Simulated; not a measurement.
# Ta2H3: from a guess to a relaxed structure, part 2 of 3

Where does this trial cell of Ta2H3 go when cell and atoms are let free?

DFT PBE, scalar-relativistic, plane waves, PAW. Earlier steps stand in the parts before.

## (4) Final relaxation

The end of the coarse run is made exact in the group found at a tolerance of 0.06 Å and reduced to its primitive cell.

Contents of input.yaml:

```yaml
crystal:
  lattice:
    - [2.9829622069, 0.0, 0.0]
    - [0.0, 2.9829622069, 0.0]
    - [0.0, 0.0, 4.8593579553]
  atoms:
    - { symbol: Ta, position: [0.5, 0.0, 0.2584585462] }
    - { symbol: Ta, position: [0.0, 0.5, 0.7415414538] }
    - { symbol: H, position: [0.0, 0.0, 0.0] }
    - { symbol: H, position: [0.5, 0.0, 0.6688961861] }
    - { symbol: H, position: [0.0, 0.5, 0.3311038139] }
basis:
  ecutwfc: 420
kpoints:
  mp_grid: { grid: [12, 12, 8] }
hamiltonian:
  xc: pbe
scf:
  occupations: { method: gaussian, width: 0.1 }
output:
  forces: true
  stress: true
  eigenvalues: true
  write_density: true
  write_potential: true
  elf: true
  volumetric_format: npy
relax:
  adjacent_minimum: "off"
  f_tol: 0.01
  max_steps: 80
  cell: { stress_tol: 0.05 }
```

The run is started by

```console
dft run input.yaml --threads 1 --pin off --max-ram 2560MiB --backend cpu --events-out ev --progress --plain --runs-dir out
```

Standard output:

```text
Warning: RAYON_NUM_THREADS=1 ignored (pool sized by the plan → 1); use --threads N
[... 9 set-up lines as earlier in the session ...]
Crystal: 5 atoms, lattice volume = 43.239 Å³
Basis set: ecut = 420 eV, 813 PW (Γ), exchange–correlation on 40×40×72 points (8 copies of the dense FFT grid, shifted against one another)
Bands: 20, of which v1, the nominal top of the filled ones, is band 15 counted from 1 (14 counted from 0)
[... 1 set-up line as earlier in the session ...]
Space group: P-4m2 (ITA 115), of the structure as read, at distance tolerance 3.5e-5 Å
k-points: 140 of 1152 (time reversal used)
[... 8 set-up lines as earlier in the session ...]
SCF iter   1: F=—  HF=-19912.239870 eV  |F-HF|=—  |Δ(HF+E_count)|=         —  Δρ=6.09e-3  dr2=1.41e-2  ethr=1.77e-3  ⟨swp⟩=5.2  Hψ=12691  notcnv=0
preconditioner: auto → Kerker (q_TF=auto, 2.553 Å⁻¹)  [metal: Δε(μ)=0.004 eV  Ē_g=7.182 eV  σ=0.100 eV  W_gap=0.02  n_scr=14 (ndim 8)  ℏωp=20.4 eV  f_vac=0.000  D(μ)=2.77/eV (n_scr^D=36)]
SCF iter   2: F=—  HF=-19912.238768 eV  |F-HF|=—  |Δ(HF+E_count)|=   1.10e-3  Δρ=3.66e-3  dr2=5.39e-3  ethr=4.87e-5  ⟨swp⟩=1.1  Hψ=3989  notcnv=0
SCF iter   3: F=—  HF=-19912.237856 eV  |F-HF|=—  |Δ(HF+E_count)|=   9.13e-4  Δρ=4.75e-4  dr2=6.84e-5  ethr=1.86e-5  ⟨swp⟩=2.0  Hψ=3530  notcnv=0
SCF iter   4: F=—  HF=-19912.237836 eV  |F-HF|=—  |Δ(HF+E_count)|=   1.97e-5  Δρ=8.10e-5  dr2=2.25e-6  ethr=2.36e-7  ⟨swp⟩=2.6  Hψ=4660  notcnv=0
SCF iter   5: F=—  HF=-19912.237836 eV  |F-HF|=—  |Δ(HF+E_count)|=   4.95e-7  Δρ=2.28e-5  dr2=1.59e-7  ethr=7.74e-9  ⟨swp⟩=2.6  Hψ=3747  notcnv=0
SCF iter   6: F=-19912.237836 eV  HF=-19912.237836 eV  |F-HF|=9.68e-10  |Δ(HF+E_count)|=   2.88e-8  Δρ=3.50e-6  dr2=3.83e-9  ethr=3.45e-10  ⟨swp⟩=10.3  Hψ=17496  notcnv=0
SCF 1 converged in 6 iterations: F = -19912.237836 eV  dr2 = 3.83e-9
relax step   1: F+E_penalty+E_count = -19912.23783562 eV  Δ(F+E_penalty+E_count) = +0.000e0 eV  max|allowed force component| = 2.589e-2 eV/Å  Δτ_max = 0.0000 Å  P = +0.367 GPa  Ω = 43.239 Å³  (6 SCF iters, dr2 threshold 1.00e-7 eV, accepted)
Crystal: 5 atoms, lattice volume = 43.198 Å³
Basis set: ecut = 420 eV, 847 PW (Γ), exchange–correlation on 40×40×72 points (8 copies of the dense FFT grid, shifted against one another)
[... 2 set-up lines as earlier in the session ...]
iter 1 solved again at ethr=3.88e-5 eV; its pass at ethr=3.10e-3 eV (dr2=1.12e-2 eV) is discarded
SCF iter   1: F=—  HF=-19912.254511 eV  |F-HF|=—  |Δ(HF+E_count)|=         —  Δρ=6.59e-3  dr2=1.16e-2  ethr=3.88e-5  ⟨swp⟩=1.6  Hψ=17273  notcnv=0
preconditioner: auto → Kerker (q_TF=auto, 2.553 Å⁻¹)  [metal: Δε(μ)=0.011 eV  Ē_g=7.210 eV  σ=0.100 eV  W_gap=0.06  n_scr=14 (ndim 8)  ℏωp=20.4 eV  f_vac=0.000  D(μ)=2.44/eV (n_scr^D=20)]
SCF iter   2: F=—  HF=-19912.253263 eV  |F-HF|=—  |Δ(HF+E_count)|=   1.25e-3  Δρ=3.95e-3  dr2=4.58e-3  ethr=3.88e-5  ⟨swp⟩=1.0  Hψ=2800  notcnv=0
SCF iter   3: F=—  HF=-19912.252455 eV  |F-HF|=—  |Δ(HF+E_count)|=   8.08e-4  Δρ=3.82e-4  dr2=5.35e-5  ethr=1.58e-5  ⟨swp⟩=2.4  Hψ=3681  notcnv=0
SCF iter   4: F=—  HF=-19912.252390 eV  |F-HF|=—  |Δ(HF+E_count)|=   6.53e-5  Δρ=4.04e-5  dr2=5.82e-7  ethr=1.84e-7  ⟨swp⟩=2.0  Hψ=3649  notcnv=0
iter 5 did not close the SCF: its close was put off for the readings that it lacked (scf_convergence_deferred on its scf_iter line)
SCF iter   5: F=-19912.252390 eV  HF=-19912.252390 eV  |F-HF|=2.26e-8  |Δ(HF+E_count)|=   5.24e-8  Δρ=9.99e-6  dr2=4.97e-8  ethr=2.01e-9  ⟨swp⟩=2.6  Hψ=4804  notcnv=0
SCF iter   6: F=-19912.252390 eV  HF=-19912.252390 eV  |F-HF|=1.86e-10  |Δ(HF+E_count)|=   5.98e-9  Δρ=1.88e-6  dr2=1.03e-9  ethr=1.72e-10  ⟨swp⟩=6.1  Hψ=15654  notcnv=0
SCF 2 converged in 6 iterations: F = -19912.252390 eV  dr2 = 1.03e-9
relax step   2: F+E_penalty+E_count = -19912.25238974 eV  Δ(F+E_penalty+E_count) = -1.455e-2 eV  max|allowed force component| = 3.626e-2 eV/Å  Δτ_max = 0.0596 Å  P = -0.333 GPa  Ω = 43.198 Å³  energy of the carried Pulay correction = +5.254e-5 eV  (6 SCF iters, dr2 threshold 5.00e-7 eV, accepted)
Crystal: 5 atoms, lattice volume = 43.107 Å³
iter 1 solved again at ethr=3.17e-6 eV; its pass at ethr=3.10e-3 eV (dr2=9.19e-4 eV) is discarded
SCF iter   1: F=—  HF=-19912.255033 eV  |F-HF|=—  |Δ(HF+E_count)|=         —  Δρ=1.69e-3  dr2=8.96e-4  ethr=3.17e-6  ⟨swp⟩=2.1  Hψ=17435  notcnv=0
preconditioner: auto → Kerker (q_TF=auto, 2.554 Å⁻¹)  [metal: Δε(μ)=0.006 eV  Ē_g=7.219 eV  σ=0.100 eV  W_gap=0.03  n_scr=14 (ndim 8)  ℏωp=20.4 eV  f_vac=0.000  D(μ)=2.40/eV (n_scr^D=20)]
SCF iter   2: F=—  HF=-19912.254874 eV  |F-HF|=—  |Δ(HF+E_count)|=   1.59e-4  Δρ=9.92e-4  dr2=3.32e-4  ethr=3.09e-6  ⟨swp⟩=1.0  Hψ=2800  notcnv=0
SCF iter   3: F=—  HF=-19912.254740 eV  |F-HF|=—  |Δ(HF+E_count)|=   1.34e-4  Δρ=1.03e-4  dr2=3.75e-6  ethr=1.15e-6  ⟨swp⟩=2.4  Hψ=3675  notcnv=0
iter 4 did not close the SCF: its close was put off for the readings that it lacked (scf_convergence_deferred on its scf_iter line)
SCF iter   4: F=-19912.254740 eV  HF=-19912.254740 eV  |F-HF|=8.72e-9  |Δ(HF+E_count)|=   2.80e-7  Δρ=1.42e-5  dr2=5.31e-8  ethr=1.29e-8  ⟨swp⟩=2.4  Hψ=4062  notcnv=0
iter 5 did not close the SCF: its close was put off for the readings that it lacked (scf_convergence_deferred on its scf_iter line)
SCF iter   5: F=-19912.254740 eV  HF=-19912.254740 eV  |F-HF|=1.44e-9  |Δ(HF+E_count)|=   3.57e-9  Δρ=2.35e-6  dr2=3.13e-9  ethr=1.83e-10  ⟨swp⟩=2.7  Hψ=4215  notcnv=0
SCF iter   6: F=-19912.254740 eV  HF=-19912.254740 eV  |F-HF|=4.00e-11  |Δ(HF+E_count)|=  3.89e-10  Δρ=4.79e-7  dr2=9.66e-11  ethr=1.08e-11  ⟨swp⟩=5.4  Hψ=13953  notcnv=0
SCF 3 converged in 6 iterations: F = -19912.254740 eV  dr2 = 9.66e-11
relax step   3: F+E_penalty+E_count = -19912.25473983 eV  Δ(F+E_penalty+E_count) = -2.350e-3 eV  max|allowed force component| = 7.734e-2 eV/Å  Δτ_max = 0.0082 Å  P = +0.292 GPa  Ω = 43.107 Å³  energy of the carried Pulay correction = +1.703e-4 eV  (6 SCF iters, dr2 threshold 5.00e-7 eV, accepted)
Crystal: 5 atoms, lattice volume = 43.233 Å³
iter 1 solved again at ethr=2.63e-6 eV; its pass at ethr=3.10e-3 eV (dr2=7.61e-4 eV) is discarded
SCF iter   1: F=—  HF=-19912.254968 eV  |F-HF|=—  |Δ(HF+E_count)|=         —  Δρ=9.79e-4  dr2=7.30e-4  ethr=2.63e-6  ⟨swp⟩=2.3  Hψ=15159  notcnv=0
preconditioner: auto → Kerker (q_TF=auto, 2.553 Å⁻¹)  [metal: Δε(μ)=0.005 eV  Ē_g=7.197 eV  σ=0.100 eV  W_gap=0.03  n_scr=14 (ndim 8)  ℏωp=20.4 eV  f_vac=0.000  D(μ)=2.34/eV (n_scr^D=20)]
SCF iter   2: F=—  HF=-19912.254876 eV  |F-HF|=—  |Δ(HF+E_count)|=   9.22e-5  Δρ=5.97e-4  dr2=3.10e-4  ethr=2.52e-6  ⟨swp⟩=1.0  Hψ=2800  notcnv=0
SCF iter   3: F=—  HF=-19912.254744 eV  |F-HF|=—  |Δ(HF+E_count)|=   1.31e-4  Δρ=8.75e-5  dr2=7.91e-6  ethr=1.07e-6  ⟨swp⟩=2.0  Hψ=3590  notcnv=0
SCF iter   4: F=—  HF=-19912.254742 eV  |F-HF|=—  |Δ(HF+E_count)|=   2.40e-6  Δρ=3.24e-5  dr2=5.36e-7  ethr=2.73e-8  ⟨swp⟩=2.0  Hψ=3670  notcnv=0
iter 5 did not close the SCF: its close was put off for the readings that it lacked (scf_convergence_deferred on its scf_iter line)
SCF iter   5: F=-19912.254742 eV  HF=-19912.254742 eV  |F-HF|=2.59e-9  |Δ(HF+E_count)|=   9.51e-8  Δρ=5.66e-6  dr2=9.10e-9  ethr=1.85e-9  ⟨swp⟩=2.0  Hψ=3669  notcnv=0
SCF iter   6: F=-19912.254742 eV  HF=-19912.254742 eV  |F-HF|=5.82e-11  |Δ(HF+E_count)|=   1.68e-9  Δρ=7.81e-7  dr2=1.76e-10  ethr=3.14e-11  ⟨swp⟩=5.2  Hψ=15123  notcnv=0
SCF 4 converged in 6 iterations: F = -19912.254742 eV  dr2 = 1.76e-10
relax step   4: F+E_penalty+E_count = -19912.25474197 eV  Δ(F+E_penalty+E_count) = -2.143e-6 eV  max|allowed force component| = 4.655e-2 eV/Å  Δτ_max = 0.0097 Å  P = -0.291 GPa  Ω = 43.233 Å³  energy of the carried Pulay correction = +7.306e-6 eV  (6 SCF iters, dr2 threshold 3.74e-7 eV, accepted)
Crystal: 5 atoms, lattice volume = 43.161 Å³
iter 1 solved again at ethr=4.49e-7 eV; its pass at ethr=3.10e-3 eV (dr2=1.30e-4 eV) is discarded
SCF iter   1: F=—  HF=-19912.255118 eV  |F-HF|=—  |Δ(HF+E_count)|=         —  Δρ=4.75e-4  dr2=1.29e-4  ethr=4.49e-7  ⟨swp⟩=2.0  Hψ=15024  notcnv=0
preconditioner: auto → Kerker (q_TF=auto, 2.553 Å⁻¹)  [metal: Δε(μ)=0.007 eV  Ē_g=7.210 eV  σ=0.100 eV  W_gap=0.04  n_scr=14 (ndim 8)  ℏωp=20.4 eV  f_vac=0.000  D(μ)=2.37/eV (n_scr^D=20)]
SCF iter   2: F=—  HF=-19912.255057 eV  |F-HF|=—  |Δ(HF+E_count)|=   6.15e-5  Δρ=2.88e-4  dr2=5.46e-5  ethr=4.45e-7  ⟨swp⟩=1.0  Hψ=2800  notcnv=0
SCF iter   3: F=—  HF=-19912.255043 eV  |F-HF|=—  |Δ(HF+E_count)|=   1.34e-5  Δρ=3.81e-5  dr2=1.40e-6  ethr=1.88e-7  ⟨swp⟩=2.0  Hψ=3521  notcnv=0
iter 4 did not close the SCF: its close was put off for the readings that it lacked (scf_convergence_deferred on its scf_iter line)
SCF iter   4: F=-19912.255043 eV  HF=-19912.255043 eV  |F-HF|=1.39e-8  |Δ(HF+E_count)|=   4.78e-7  Δρ=1.33e-5  dr2=4.84e-8  ethr=4.84e-9  ⟨swp⟩=2.0  Hψ=3650  notcnv=0
iter 5 did not close the SCF: its close was put off for the readings that it lacked (scf_convergence_deferred on its scf_iter line)
SCF iter   5: F=-19912.255043 eV  HF=-19912.255043 eV  |F-HF|=1.46e-10  |Δ(HF+E_count)|=   3.63e-9  Δρ=2.09e-6  dr2=1.11e-9  ethr=1.67e-10  ⟨swp⟩=2.0  Hψ=3632  notcnv=0
SCF iter   6: F=-19912.255043 eV  HF=-19912.255043 eV  |F-HF|=0.00e0  |Δ(HF+E_count)|=  1.46e-10  Δρ=3.27e-7  dr2=4.23e-11  ethr=3.81e-12  ⟨swp⟩=4.8  Hψ=14111  notcnv=0
SCF 5 converged in 6 iterations: F = -19912.255043 eV  dr2 = 4.23e-11
relax step   5: F+E_penalty+E_count = -19912.25504274 eV  Δ(F+E_penalty+E_count) = -3.008e-4 eV  max|allowed force component| = 1.724e-3 eV/Å  Δτ_max = 0.0048 Å  P = +0.026 GPa  Ω = 43.161 Å³  energy of the carried Pulay correction = +1.002e-4 eV  (6 SCF iters, dr2 threshold 4.77e-7 eV, accepted)
Basis set: ecut = 420 eV, 847 PW (Γ), exchange–correlation on 48×48×64 points (8 copies of the dense FFT grid, shifted against one another)
[... 1 set-up line as earlier in the session ...]
iter 1 solved again at ethr=4.94e-8 eV; its pass at ethr=3.10e-3 eV (dr2=1.43e-5 eV) is discarded
SCF iter   1: F=—  HF=-19912.255061 eV  |F-HF|=—  |Δ(HF+E_count)|=         —  Δρ=2.65e-4  dr2=8.94e-7  ethr=4.94e-8  ⟨swp⟩=4.1  Hψ=20371  notcnv=0
preconditioner: auto → Kerker (q_TF=auto, 2.553 Å⁻¹)  [metal: Δε(μ)=0.007 eV  Ē_g=7.210 eV  σ=0.100 eV  W_gap=0.04  n_scr=14 (ndim 8)  ℏωp=20.4 eV  f_vac=0.000  D(μ)=2.36/eV (n_scr^D=20)]
SCF iter   2: F=—  HF=-19912.255102 eV  |F-HF|=—  |Δ(HF+E_count)|=   4.08e-5  Δρ=1.35e-4  dr2=2.42e-7  ethr=3.08e-9  ⟨swp⟩=2.0  Hψ=3151  notcnv=0
SCF iter   3: F=—  HF=-19912.255116 eV  |F-HF|=—  |Δ(HF+E_count)|=   1.43e-5  Δρ=2.14e-6  dr2=2.15e-10  ethr=8.34e-10  ⟨swp⟩=2.0  Hψ=3413  notcnv=0
iter 4 did not close the SCF: its close was put off for the readings that it lacked (scf_convergence_deferred on its scf_iter line)
SCF iter   4: F=-19912.255116 eV  HF=-19912.255116 eV  |F-HF|=2.55e-11  |Δ(HF+E_count)|=   2.34e-9  Δρ=3.33e-7  dr2=1.25e-11  ethr=1.00e-12  ⟨swp⟩=2.1  Hψ=4823  notcnv=0
iter 5 did not close the SCF: its close was put off for the readings that it lacked (scf_convergence_deferred on its scf_iter line)
SCF iter   5: F=-19912.255116 eV  HF=-19912.255116 eV  |F-HF|=7.28e-12  |Δ(HF+E_count)|=  2.91e-11  Δρ=4.27e-8  dr2=3.74e-13  ethr=1.00e-12  ⟨swp⟩=1.0  Hψ=2800  notcnv=0
iter 6 did not close the SCF: its close was put off for the readings that it lacked (scf_convergence_deferred on its scf_iter line)
SCF iter   6: F=-19912.255116 eV  HF=-19912.255116 eV  |F-HF|=0.00e0  |Δ(HF+E_count)|=  7.28e-12  Δρ=8.62e-9  dr2=3.94e-14  ethr=1.00e-12  ⟨swp⟩=1.0  Hψ=2800  notcnv=0
iter 7 did not close the SCF: its close was put off for the readings that it lacked (scf_convergence_deferred on its scf_iter line)
SCF iter   7: F=-19912.255116 eV  HF=-19912.255116 eV  |F-HF|=7.28e-12  |Δ(HF+E_count)|=  3.64e-12  Δρ=1.77e-9  dr2=1.23e-15  ethr=1.00e-12  ⟨swp⟩=1.0  Hψ=2800  notcnv=0
SCF iter   8: F=-19912.255116 eV  HF=-19912.255116 eV  |F-HF|=1.09e-11  |Δ(HF+E_count)|=  3.64e-12  Δρ=4.19e-10  dr2=1.38e-16  ethr=1.00e-12  ⟨swp⟩=2.9  Hψ=7545  notcnv=0
SCF 6 converged in 8 iterations: F = -19912.255116 eV  dr2 = 1.38e-16
relax step   6: F+E_penalty+E_count = -19912.25511642 eV  Δ(F+E_penalty+E_count) = -7.368e-5 eV  max|allowed force component| = 1.825e-3 eV/Å  Δτ_max = 0.0000 Å  P = +0.026 GPa  Ω = 43.161 Å³  stress off target by 4.51e-2 GPa  SCF on the basis re-selected at this cell (its energy is not comparable with the rows above)  (8 SCF iters)
basis re-selected at this cell: Δ(F+E_penalty+E_count) = -7.368e-5 eV, ΔP = -0.000 GPa vs the last step (what re-selecting the basis moved, of the pressure what is left beyond the Pulay correction that the steps carried, after the strain that the cell walked since its last selection, with what the two solves' SCF thresholds leave and, on support functions, any second-order correction that the steps lacked; it is no measure of the basis error at this ecutwfc). The dense FFT grid was sized anew with the basis: this SCF ran on 24×24×32 points, the steps before it on 20×20×36, so part of this shift can come from that change (see relax.cell in the input reference). This SCF's stress stands 4.51e-2 GPa from its target on what of the cell is left free (relax.cell.stress_tol is 5.00e-2 GPa) and its largest allowed force component is 1.83e-3 eV/Å (relax.f_tol is 1.00e-2 eV/Å): within both
SCF converged after 8 iterations
Free energy (F): -19912.255116 eV
Harris-Foulkes:  -19912.255116 eV  (|F-HF|=1.09e-11)
Internal energy: -19912.243296 eV  (E = F + TS)
E sigma→0 (E₀):  -19912.249206 eV
Entropy (-TS):   -0.011821 eV (-2.364 meV/atom)
Fermi energy:    17.424421 eV
--- Per-component energies (eV) ---
  E_band       = -243.677742
  E_kinetic    = 776.789527
  E_local      = -1202.675210  (includes V_loc(G=0)·N_el)
  E_nonlocal   = 32.909196
  E_hartree    = 411.874667
  E_xc         = -465.947618
  E_vxc        = -445.849329  (∫ρ·V_xc dr)
  E_paw        = -16795.123366  (= ΣΔE_a)
  E_vpaw       = -228.598067  (= ΣTr[D̂ρ^β])
  E_aug_tail   = -0.003193  (compensation charges beyond the density's cutoff)
  E_ewald      = -2670.067299
  E_smearing   = -0.011821  (= −TS)
  E_closure    = 0.000000  (closes the sum)
  Σ components = -19912.255116   (vs F -19912.255116, Δ=0.00e0)
--- Forces (eV/Å), atoms counted from 1 ---
  atom   1  Ta    -0.00000000    -0.00000000     0.00182515
  atom   2  Ta    -0.00000000    -0.00000000    -0.00182515
  atom   3  H     -0.00000000     0.00000000     0.00000000
  atom   4  H      0.00000000    -0.00000000    -0.00028633
  atom   5  H     -0.00000000     0.00000000     0.00028633
  max |Σ_I F_I| component: 2.13e-16 eV/Å
--- Stress (GPa, compression-positive) ---
        0.045144       0.000000      -0.000000
        0.000000       0.045144       0.000000
       -0.000000       0.000000      -0.012230
  P = ⅓ Tr σ = 0.0260 GPa (0.260 kbar)
--- Band table (eV; the first three rows and the last of 140) ---
  k-point 0: bands = ["-50.8015", "-50.7479", "-17.7140", "-17.1842", "-17.1842", "-17.0810", "-16.9574", "-16.9574", "5.4016", "8.8535", "11.8027", "15.0123", "16.1716", "17.1955", "17.1955", "18.4108", "20.2341", "21.6160", "22.0376", "22.0376"]
  k-point 1: bands = ["-50.7996", "-50.7498", "-17.6922", "-17.1791", "-17.1791", "-17.1067", "-16.9627", "-16.9627", "5.5452", "8.8038", "11.8035", "14.8205", "16.0809", "17.2967", "17.2967", "18.0971", "20.2783", "21.5579", "21.5660", "21.5660"]
  k-point 2: bands = ["-50.7943", "-50.7551", "-17.6294", "-17.1786", "-17.1657", "-17.1657", "-16.9765", "-16.9765", "5.9582", "8.5874", "11.8171", "14.5383", "15.7520", "17.3824", "17.5970", "17.5970", "20.4046", "20.6341", "20.6341", "21.3978"]
  k-point 139: bands = ["-50.7228", "-50.7228", "-17.6245", "-17.5934", "-17.4715", "-17.3937", "-17.2880", "-17.2880", "9.6593", "9.6593", "10.2812", "15.0620", "15.2313", "15.9142", "17.0316", "17.0316", "22.8360", "22.8360", "23.2095", "23.9084"]
--- Relaxed structure (5 steps of the walk, 5 accepted, 1 SCFs on fresh bases) ---
  F+E_penalty+E_count = -19912.25511642 eV   max|allowed force component| = 1.825e-3 eV/Å   (the final SCF, on the basis selected at the relaxed cell)
  cell:  # Å, volume = 43.1611 Å³
    - [3.0207673086788653, -6.547217422867675e-34, 5.352496281346737e-18]
    - [-6.547217422867675e-34, 3.0207673086788653, -1.309443484573535e-33]
    - [8.71941834372287e-18, -2.1331328298627264e-33, 4.729965612200437]
  atoms:
    - { symbol: Ta, position: [0.5, -2.518009368585346e-34, 0.2595364957562224] }
    - { symbol: Ta, position: [4.873935944840364e-20, 0.5, 0.7404635042437775] }
    - { symbol: H, position: [-1.2580362191509095e-32, 6.456434278423956e-36, 6.341347847525129e-34] }
    - { symbol: H, position: [0.5, 5.229711765523411e-34, 0.6784705295816096] }
    - { symbol: H, position: [4.3290278820462997e-19, 0.5, 0.3215294704183902] }
```

It took 75 s on 1 thread of Arm Neoverse V1, shared host; peak memory 0.42 GiB.

Step by step:

```
step  energy from step 1 (eV/cell)  largest force component (eV/Å)  pressure (GPa)  volume (Å³)
   1                        0.0000                          0.0259            0.37        43.24
   2                       -0.0146                          0.0363           -0.33        43.20
   3                       -0.0169                          0.0773            0.29        43.11
   4                       -0.0169                          0.0465           -0.29        43.23
   5                       -0.0172                          0.0017            0.03        43.16
   6                       -0.0173                          0.0018            0.03        43.16
```

Step 1 is the start. Step 6 repeats the geometry before it on a plane-wave basis chosen anew for that cell, so its energy need not be comparable with the rows above.

|  | before | after | change |
| --- | --- | --- | --- |
| a (Å) | 2.983 | 3.021 | +1.3 % |
| b (Å) | 2.983 | 3.021 | +1.3 % |
| c (Å) | 4.859 | 4.730 | -2.7 % |
| volume (Å³/atom) | 8.65 | 8.63 | -0.2 % |
| shortest distance (Å) | 1.950 | 1.946 | -0.2 % |
| space group (0.01 Å) | P-4m2 | P-4m2 | same |

The run keeps the 8 symmetry operations of the start, so it could not have lowered the symmetry.

Density in a lattice plane of the grid's cell (edges 3.02 and 4.73 Å, at 0.000 of the third edge), which holds Ta and H.

Ten even steps from '0' (0.17 e/Å³) to '9' (4.57 e/Å³):
```
2210000000000012
1000000000000000
0000000000000000
0000000000000000
0000000111000000
0000001232100000
0000001222100000
0000000111000000
0000000000000000
0000000000000000
0000001121100000
0000124555421000
0000257999752000
0001379989973100
0001489868984100
0001369999963100
0000146888641000
1100012343210001
2210000010000012
4210000000000012
```
Columns run along the first of these edges and rows up along the second, over one cell in 16 and 20 even steps from the bottom left corner. Atoms in the plane (fractional): Ta at (0.50, 0.26), H at (1.00, 0.00), H at (0.50, 0.68).

ELF in the same plane.

Ten even steps from '0' (0.00) to '9' (1.00):
```
9997421111124799
8875322222223578
5543223333322345
4332235666532233
3333358999853333
4433479999974334
4444579999975444
4444567898765444
5544444555444445
5543221111122345
5432112333211234
4422245666542224
4322467656764223
4323676212676323
3324675101576423
4323576424675323
5432367666763234
8752234565432257
9985211222112589
9997421111124799
```
Columns run along the first of these edges and rows up along the second, over one cell in 16 and 20 even steps from the bottom left corner. Atoms in the plane (fractional): Ta at (0.50, 0.26), H at (1.00, 0.00), H at (0.50, 0.68).

Both are smooth fields of the valence electrons: close to the nuclei they are not physical.

The highest ELF values outside the cores: 1.00 at H; 0.66 between the atoms, 1.9 Å from Ta.

## (5) Changing settings: mp_grid.shift [0.5, 0.5, 0.5], occupations.method methfessel_paxton, occupations.width 0.025, mixing.algorithm broyden, mixing.beta 0.3, mixing.ndim 16

Contents of input.yaml:

```yaml
crystal:
  lattice:
    - [3.0207673087, 0.0, 0.0]
    - [0.0, 3.0207673087, 0.0]
    - [0.0, 0.0, 4.7299656122]
  atoms:
    - { symbol: Ta, position: [0.5, 0.0, 0.2595364958] }
    - { symbol: Ta, position: [0.0, 0.5, 0.7404635042] }
    - { symbol: H, position: [0.0, 0.0, 0.0] }
    - { symbol: H, position: [0.5, 0.0, 0.6784705296] }
    - { symbol: H, position: [0.0, 0.5, 0.3215294704] }
basis:
  ecutwfc: 420
kpoints:
  mp_grid: { grid: [12, 12, 8], shift: [0.5, 0.5, 0.5] }
hamiltonian:
  xc: pbe
scf:
  occupations: { method: methfessel_paxton, width: 0.025 }
  mixing: { algorithm: broyden, beta: 0.3, ndim: 16 }
output:
  forces: true
  eigenvalues: true
  stress: true
```

The run is started by

```console
dft run input.yaml --threads 1 --pin off --max-ram 2560MiB --backend cpu --events-out ev --progress --plain --runs-dir out
```

Standard output, cut to the lines that bear on the results:

```text
Warning: RAYON_NUM_THREADS=1 ignored (pool sized by the plan → 1); use --threads N
[...]
[... 4 set-up lines as earlier in the session ...]
[...]
Crystal: 5 atoms, lattice volume = 43.161 Å³
[...]
--- Stress (GPa, compression-positive) ---
        0.064690       0.000000       0.000000
        0.000000       0.064690      -0.000000
        0.000000      -0.000000      -0.258062
  P = ⅓ Tr σ = -0.0429 GPa (-0.429 kbar)
--- Band table (eV; the first three rows and the last of 84) ---
  k-point 0: bands = ["-50.7986", "-50.7469", "-17.7031", "-17.1907", "-17.1867", "-17.0917", "-16.9690", "-16.9630", "5.5162", "8.9095", "11.8053", "14.9357", "16.2018", "17.1272", "17.2285", "18.3492", "20.1231", "21.2758", "21.8963", "21.9673"]
[...]
```

Run time: 6.6 s. Hardware: 1 thread of Arm Neoverse V1, shared host; peak memory 0.34 GiB.

| run | ending | energy change | pressure (GPa) | gap (eV) | force (eV/Å) | cycles | time |
| --- | --- | --- | --- | --- | --- | --- | --- |
| step 4 | converged | 0 | 0.0 | 0.00 | 0.00 | - | 75 s |
| variant | converged | -0.1 meV/atom (σ→0) | 0.0 | 0.00 | 0.01 | 7 | 6.6 s |

Changing the k-point mesh, smearing and mixing hardly moves the energy: -0.1 meV/atom.

[end of part 2 of 3]
